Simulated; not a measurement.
**SiGeH₄ (triplet): one geometry, many settings at distance Ge1–H5 along a hydrogen transfer = 1.722 Å**

Aim: run SiGeH₄ (triplet) at one geometry under a spread of methods and options, and see what each costs and gives.

The runs use an electronic-structure code, Gaussian basis; the settings change from run to run.

9 further runs of the same task are left out: 7 that didn't finish, 2 set aside as unsound or not needed.

## (1) The system

The geometry derives from fragments relaxed apart (PBE0/def2-TZVP) and kept rigid, so it is no stationary point. A hydrogen atom is moved between rigid fragments. No spin-orbit coupling is included. The filled d shell of Ge may be among the frozen orbitals whatever the setting's name suggests; the logs give the count.

6 atoms, charge 0, spin multiplicity 3.

Atoms are counted from 1 here; the program's logs count them from 0.

Bond lengths: Ge1–H2 1.534 Å, Ge1–H3 1.534 Å, Ge1–H4 1.534 Å, Ge1–H5 1.722 Å, H5–Si6 1.691 Å. Angles: H2–Ge1–H3 109.5°, H2–Ge1–H4 109.5°, H2–Ge1–H5 109.5°, H3–Ge1–H4 109.5°, H3–Ge1–H5 109.5°, H4–Ge1–H5 109.5°, Ge1–H5–Si6 180.0°.

## (2) MP2 on ROHF/6-31G

in.yaml reads:

```yaml
crystal:
  periodic: [false, false, false]
  atoms:
    - {symbol: Ge, position_ang: [-0.916833, 0.000000, 0.000000]}
    - {symbol: H, position_ang: [-1.428283, 1.446599, 0.000000]}
    - {symbol: H, position_ang: [-1.428283, -0.723300, 1.252792]}
    - {symbol: H, position_ang: [-1.428283, -0.723299, -1.252792]}
    - {symbol: H, position_ang: [0.805167, 0.000000, 0.000000]}
    - {symbol: Si, position_ang: [2.496167, 0.000000, 0.000000]}
basis:
  gaussian: {orbitals: 6-31G, point_charges: [{charge: -1.00, position_ang: [5.351, 0.764, -0.354]}]}
magnetization: {spin_polarized: false, initial_magnetization: 2}
correlation: {method: mp2, electrons: valence}
```

The run is started by

```bash
> dft run in.yaml --threads 1 --pin off --events-out ev --progress --plain --max-ram 2393MiB
```

Log:

```text
Functional definition: HF
  name "HF"
  cite "Fock, Z. Phys. 61, 126 (1930) doi:10.1007/BF01340294"
  parent pbe
  exchange = exact_x
  correlation = 0
518 factors; integrals over basis functions are off by at most 4.2e-4 eV
mean field evaluation 1: about -64384.6049 eV, gradient 9.9e0 eV
mean field evaluation 2: about -64384.6078 eV, gradient 9.9e0 eV
mean field evaluation 4: about -64385.7114 eV, gradient 1.2e0 eV
mean field evaluation 8: about -64385.7726 eV, gradient 4.4e-2 eV
mean field evaluation 16: about -64385.7676 eV, gradient 3.6e-1 eV
mean field evaluation 32: about -64385.2766 eV, gradient 4.6e0 eV
mean field -64385.77263213 eV, -2366.1335019865 hartree, gradient 1.3e-6 eV, S^2 2.000000; 8 other end points of the search recorded, 0 dependent functions left out
mean field evaluation 64: about -64385.8444 eV, gradient 6.3e-1 eV
14 core orbitals not correlated: weight in the atoms' cores, before any rotation towards them, 1.000 or more for the frozen orbitals, at most 0.000 for the correlated occupied ones
reference -64385.77263213 eV, -2366.1335019865 hartree; 12, 10 occupied and 24, 26 virtual orbitals, 518 factors
second order -6.60480154 eV of doubles, -0.03872888 eV of singles
Total energy: -64392.41616255 eV, -2366.3776472265 hartree
```

Run time: 1.1 s. Hardware: 1 thread of AMD EPYC 9R05, shared host.

## (3) MP2 on UHF/6-31G

in.yaml: that of step 2 with these lines changed.

```diff
@@ -10,4 +10,6 @@
 basis:
-  gaussian: {orbitals: 6-31G, point_charges: [{charge: -1.00, position_ang: [5.351, 0.764, -0.354]}]}
-magnetization: {spin_polarized: false, initial_magnetization: 2}
-correlation: {method: mp2, electrons: valence}
+  gaussian: {orbitals: 6-31G}
+magnetization: {spin_polarized: true, initial_magnetization: 2}
+correlation: {method: mp2, electrons: outside_noble_gas}
+accuracy: high
+output: {forces: true}
```

Launched as before.

Log (excerpt; [...] marks lines left out):

```text
Functional definition: HF
  name "HF"
  cite "Fock, Z. Phys. 61, 126 (1930) doi:10.1007/BF01340294"
  parent pbe
[...]
964 factors; integrals over basis functions are off by at most 5.7e-9 eV
[...]
mean field -64385.58549119 eV, -2366.1266246838 hartree, gradient 3.0e-8 eV, S^2 2.010322; 7 other end points of the search recorded, 0 dependent functions left out
19 core orbitals not correlated: weight in the atoms' cores, before any rotation towards them, 0.998 or more for the frozen orbitals, at most 0.001 for the correlated occupied ones
reference -64385.58549119 eV, -2366.1266246838 hartree; 7, 5 occupied and 24, 26 virtual orbitals, 964 factors
second order -2.27996073 eV of doubles, -0.00000000 eV of singles
[...]
Total energy: -64387.86545191 eV, -2366.2104116951 hartree
Atom 0 at    -0.916833     0.000000     0.000000 Å, force     0.746795    -0.000006    -0.000000 eV/Å
Atom 1 at    -1.428283     1.446599     0.000000 Å, force     0.191191     0.228114    -0.000000 eV/Å
Atom 2 at    -1.428283    -0.723300     1.252792 Å, force     0.191193    -0.114054     0.197545 eV/Å
Atom 3 at    -1.428283    -0.723299    -1.252792 Å, force     0.191193    -0.114054    -0.197545 eV/Å
Atom 4 at     0.805167     0.000000     0.000000 Å, force    -2.623327    -0.000000     0.000000 eV/Å
Atom 5 at     2.496167     0.000000     0.000000 Å, force     1.302956     0.000000    -0.000000 eV/Å
Dipole moment:    -0.733272     0.000000    -0.000000 e Å
```

Run time: 1.9 s. Hardware: 1 thread of AMD EPYC 9R05, shared host.

From the report: ⟨S²⟩ of the determinant 2.010 (pure triplet: 2.00).

## (4) CCSD(T) on ROHF/6-31G*

in.yaml: that of step 3 with these lines changed.

```diff
@@ -10,6 +10,5 @@
 basis:
-  gaussian: {orbitals: 6-31G}
-magnetization: {spin_polarized: true, initial_magnetization: 2}
-correlation: {method: mp2, electrons: outside_noble_gas}
-accuracy: high
-output: {forces: true}
+  gaussian: {orbitals: "6-31G*"}
+magnetization: {spin_polarized: false, initial_magnetization: 2}
+correlation: {method: ccsd_t, electrons: outside_noble_gas}
+scf: {omitted_lower_state_checks: [cluster_reference]}
```

The command is unchanged.

Log (excerpt; [...] marks lines left out):

```text
Functional definition: HF
  name "HF"
  cite "Fock, Z. Phys. 61, 126 (1930) doi:10.1007/BF01340294"
  parent pbe
[...]
603 factors; integrals over basis functions are off by at most 7.9e-4 eV
[...]
mean field -64387.36517310 eV, -2366.1920267877 hartree, gradient 2.5e-6 eV, S^2 2.000000; 6 other end points of the search recorded, 0 dependent functions left out
19 core orbitals not correlated: weight in the atoms' cores, before any rotation towards them, 1.000 or more for the frozen orbitals, at most 0.000 for the correlated occupied ones
reference -64387.36517310 eV, -2366.1920267877 hartree; 7, 5 occupied and 36, 38 virtual orbitals, 603 factors
second order -3.63693122 eV of doubles, -0.06975095 eV of singles
cycle   1  -4.47266993 eV  change   -7.7e-1 eV  update   7.8e-2
[...]
cycle  10  -4.81835434 eV  change    1.5e-6 eV  update   1.2e-5
perturbative correction -0.11942021 eV, -0.0043886118 hartree
Total energy: -64392.30294765 eV, -2366.3734866556 hartree
Checks for a lower state left out: cluster_reference
```

Run time: 1.5 s. Hardware: 1 thread of AMD EPYC 9R05, shared host.

From the report: correlation -4.9378 eV; T1 0.022; largest double amplitude 0.08.

## (5) CASCI(4,5)/STO-3G

in.yaml: that of step 4 with these lines changed.

```diff
@@ -10,5 +10,5 @@
 basis:
-  gaussian: {orbitals: "6-31G*"}
+  gaussian: {orbitals: STO-3G}
 magnetization: {spin_polarized: false, initial_magnetization: 2}
-correlation: {method: ccsd_t, electrons: outside_noble_gas}
-scf: {omitted_lower_state_checks: [cluster_reference]}
+correlation: {active_space: {window: {electrons: 4, orbitals: 5}, fixed_orbitals: true}}
+output: {forces: true}
```

Launched as before.

Log (excerpt; [...] marks lines left out):

```text
Functional definition: HF
  name "HF"
  cite "Fock, Z. Phys. 61, 126 (1930) doi:10.1007/BF01340294"
  parent pbe
[...]
323 factors; integrals over basis functions are off by at most 3.5e-5 eV
[...]
mean field -63661.18306091 eV, -2339.5053263889 hartree, gradient 3.6e-6 eV, S^2 2.000000; 7 other end points of the search recorded, 0 dependent functions left out
reference -63661.18306091 eV, -2339.5053263889 hartree; 26, 24 occupied and 5, 7 virtual orbitals, 323 factors
state -63661.43608533 eV, -2339.5146248646 hartree
[...]
Total energy: -63661.43608533 eV, -2339.5146248646 hartree
Atom 0 at    -0.916833     0.000000     0.000000 Å, force     0.470694    -0.000004    -0.000000 eV/Å
Atom 1 at    -1.428283     1.446599     0.000000 Å, force     0.816848    -1.884937    -0.000000 eV/Å
Atom 2 at    -1.428283    -0.723300     1.252792 Å, force     0.816848     0.942470    -1.632407 eV/Å
Atom 3 at    -1.428283    -0.723299    -1.252792 Å, force     0.816848     0.942470     1.632407 eV/Å
Atom 4 at     0.805167     0.000000     0.000000 Å, force    -4.263611     0.000001     0.000000 eV/Å
Atom 5 at     2.496167     0.000000     0.000000 Å, force     1.342373    -0.000000    -0.000000 eV/Å
Dipole moment:    -0.290587     0.000000    -0.000000 e Å
```

Wall time 0.27 s (1 thread of AMD EPYC 9R05, shared host).

From the report: 48 determinants; active occupations 1.97, 1.00, 1.00, 0.03, 0.00.

## (6) NEVPT2(6,7)/STO-3G

in.yaml: that of step 5 with these lines changed.

```diff
@@ -12,3 +12,4 @@
 magnetization: {spin_polarized: false, initial_magnetization: 2}
-correlation: {active_space: {window: {electrons: 4, orbitals: 5}, fixed_orbitals: true}}
+correlation: {method: sc_nevpt2, electrons: all, active_space: {window: {electrons: 6, orbitals: 7}}}
+accuracy: high
 output: {forces: true}
```

Same command.

Log (excerpt; [...] marks lines left out):

```text
Functional definition: HF
  name "HF"
  cite "Fock, Z. Phys. 61, 126 (1930) doi:10.1007/BF01340294"
  parent pbe
[...]
458 factors; integrals over basis functions are off by at most 1.4e-8 eV
[...]
mean field -63661.18324802 eV, -2339.5053332648 hartree, gradient 2.3e-8 eV, S^2 2.000000; 6 other end points of the search recorded, 0 dependent functions left out
reference -63661.18324802 eV, -2339.5053332648 hartree; 26, 24 occupied and 5, 7 virtual orbitals, 458 factors
state -63662.13323774 eV, -2339.5402447433 hartree
state -63662.13323774 eV, -2339.5402447433 hartree; corrected -63663.14018515 eV, -2339.5772493781 hartree
state -63662.10157321 eV, -2339.5390810932 hartree
state -63662.10157321 eV, -2339.5390810932 hartree; corrected -63663.07988433 eV, -2339.5750333637 hartree
state -63662.13323774 eV, -2339.5402447433 hartree; corrected -63663.14018515 eV, -2339.5772493781 hartree
state -63661.98830561 eV, -2339.5349185857 hartree
state -63661.98830561 eV, -2339.5349185857 hartree; corrected -63663.08341974 eV, -2339.5751632878 hartree
state -63662.13323774 eV, -2339.5402447433 hartree; corrected -63663.14018515 eV, -2339.5772493781 hartree
[...]
WARN: the results are in doubt because the forces break the atoms' symmetry
WARN: the results are in doubt because close orbitals or states may skew the forces
Total energy: -63663.14018515 eV, -2339.5772493781 hartree
Atom 0 at    -0.916833     0.000000     0.000000 Å, force     0.216465    -0.017685    -0.041723 eV/Å
Atom 1 at    -1.428283     1.446599     0.000000 Å, force     0.714957    -1.621538     0.009112 eV/Å
Atom 2 at    -1.428283    -0.723300     1.252792 Å, force     0.713110     0.815593    -1.398398 eV/Å
Atom 3 at    -1.428283    -0.723299    -1.252792 Å, force     0.728489     0.824552     1.432140 eV/Å
Atom 4 at     0.805167     0.000000     0.000000 Å, force    -3.851353    -0.002491    -0.003851 eV/Å
Atom 5 at     2.496167     0.000000     0.000000 Å, force     1.478331     0.001569     0.002720 eV/Å
Dipole moment:    -0.256860    -0.000986    -0.001028 e Å
In doubt: the forces break the atoms' symmetry
In doubt: close orbitals or states may skew the forces
```

Wall time 6 s (1 thread of AMD EPYC 9R05, shared host).

From the report: 1,225 determinants; active occupations 1.98, 1.94, 1.00, 1.00, 0.06, 0.02, 0.00. Mind the lines of doubt at the end of the log.

## (7) CCSD on ROHF/6-31G

in.yaml: that of step 6 with these lines changed.

```diff
@@ -10,6 +10,5 @@
 basis:
-  gaussian: {orbitals: STO-3G}
+  gaussian: {orbitals: 6-31G}
 magnetization: {spin_polarized: false, initial_magnetization: 2}
-correlation: {method: sc_nevpt2, electrons: all, active_space: {window: {electrons: 6, orbitals: 7}}}
-accuracy: high
+correlation: {method: ccsd, electrons: all}
 output: {forces: true}
```

Same command.

Log (excerpt; [...] marks lines left out):

```text
Functional definition: HF
  name "HF"
  cite "Fock, Z. Phys. 61, 126 (1930) doi:10.1007/BF01340294"
  parent pbe
[...]
518 factors; integrals over basis functions are off by at most 4.2e-4 eV
[...]
mean field -64385.52707921 eV, -2366.1244780832 hartree, gradient 2.9e-6 eV, S^2 2.000000; 5 other end points of the search recorded, 0 dependent functions left out
[...]
determinant -64385.52707921 eV, -2366.1244780832 hartree, with singles and doubles -64393.97205849 eV, -2366.4348253477 hartree
determinant -64384.43678566 eV, -2366.0844105345 hartree, with singles and doubles -64393.01936609 eV, -2366.3998145476 hartree
reference -64385.52707921 eV, -2366.1244780832 hartree; 26, 24 occupied and 24, 26 virtual orbitals, 518 factors
second order -8.12003164 eV of doubles, -0.03717781 eV of singles
cycle   1  -8.44381873 eV  change    1.2e-3 eV  update   7.5e-4
[...]
cycle  10  -8.44413558 eV  change   -1.7e-7 eV  update   4.4e-7
[...]
Total energy: -64393.97121479 eV, -2366.4347943422 hartree
Atom 0 at    -0.916833     0.000000     0.000000 Å, force     0.800859    -0.000006    -0.000000 eV/Å
Atom 1 at    -1.428283     1.446599     0.000000 Å, force     0.137492     0.325478     0.000000 eV/Å
Atom 2 at    -1.428283    -0.723300     1.252792 Å, force     0.137494    -0.162736     0.281866 eV/Å
Atom 3 at    -1.428283    -0.723299    -1.252792 Å, force     0.137494    -0.162736    -0.281866 eV/Å
Atom 4 at     0.805167     0.000000     0.000000 Å, force    -2.499819    -0.000000     0.000000 eV/Å
Atom 5 at     2.496167     0.000000     0.000000 Å, force     1.286478     0.000000     0.000000 eV/Å
Dipole moment:    -0.697195     0.000000    -0.000000 e Å
```

Run time: 11 s. Hardware: 1 thread of AMD EPYC 9R05, shared host; peak memory 0.37 GiB.

From the report: correlation -8.4441 eV; T1 0.009; largest double amplitude 0.09.

## (8) CISD/def2-SVP

in.yaml: that of step 7 with these lines changed.

```diff
@@ -10,5 +10,8 @@
 basis:
-  gaussian: {orbitals: 6-31G}
+  gaussian: {orbitals: def2-SVP}
 magnetization: {spin_polarized: false, initial_magnetization: 2}
-correlation: {method: ccsd, electrons: all}
+hamiltonian: {pseudopotentials: {relativity: none}}
+correlation: {active_space: {ras: {orbitals: [10, 2, 44], electrons: 22, max_holes: 2, max_particles: 2}, fixed_orbitals: true}}
+accuracy: high
+scf: {lower_state_search: light}
 output: {forces: true}
```

The command is unchanged.

Log (excerpt; [...] marks lines left out):

```text
Functional definition: HF
  name "HF"
  cite "Fock, Z. Phys. 61, 126 (1930) doi:10.1007/BF01340294"
  parent pbe
[...]
1358 factors; integrals over basis functions are off by at most 4.7e-9 eV
[...]
mean field -64386.11964157 eV, -2366.1462543484 hartree, gradient 2.8e-8 eV, S^2 2.000000; 5 other end points of the search recorded, 0 dependent functions left out
reference -64386.11964157 eV, -2366.1462543484 hartree; 26, 24 occupied and 44, 46 virtual orbitals, 1358 factors
state -64394.39958629 eV, -2366.4505367043 hartree
[...]
Total energy: -64394.39958629 eV, -2366.4505367043 hartree
Atom 0 at    -0.916833     0.000000     0.000000 Å, force     0.855363    -0.000006     0.000000 eV/Å
Atom 1 at    -1.428283     1.446599     0.000000 Å, force     0.328958    -0.140580     0.000000 eV/Å
Atom 2 at    -1.428283    -0.723300     1.252792 Å, force     0.328960     0.070293    -0.121753 eV/Å
Atom 3 at    -1.428283    -0.723299    -1.252792 Å, force     0.328960     0.070293     0.121753 eV/Å
Atom 4 at     0.805167     0.000000     0.000000 Å, force    -2.737886     0.000000    -0.000000 eV/Å
Atom 5 at     2.496167     0.000000     0.000000 Å, force     0.895644     0.000000     0.000000 eV/Å
Dipole moment:    -0.683796     0.000000    -0.000000 e Å
```

It took 43 s on 1 thread of AMD EPYC 9R05, shared host; peak memory 0.6 GiB.

From the report: 814,682 determinants.

## (9) All runs side by side

 † marks a result that the program doubts.

| level | correlated | functions | energy (eV) | time |
| --- | --- | --- | --- | --- |
| MP2 on ROHF/6-31G (beside a point charge) | valence | 50 | -64392.4162 | 1.1 s |
| MP2 on UHF/6-31G | outside noble gas | 50 | -64387.8655 | 1.9 s |
| CCSD(T) on ROHF/6-31G* | outside noble gas | 62 | -64392.3029 | 1.5 s |
| CASCI(4,5)/STO-3G |  | 31 | -63661.4361 | 0.27 s |
| NEVPT2(6,7)/STO-3G † | all | 31 | -63663.1402 | 6 s |
| CCSD on ROHF/6-31G | all | 50 | -64393.9712 | 11 s |
| CISD/def2-SVP | valence | 70 | -64394.3996 | 43 s |

## (10) Summary of results

| quantity | value |
| --- | --- |
| runs | 7 |
| quickest | CASCI(4,5)/STO-3G, 0.27 s |
| slowest | CISD/def2-SVP, 43 s |

Total energies in different bases, with other cores or another treatment of relativity can't be set against each other. CISD/def2-SVP took 159 times as long as CASCI(4,5)/STO-3G; the jobs differ in more than the method.
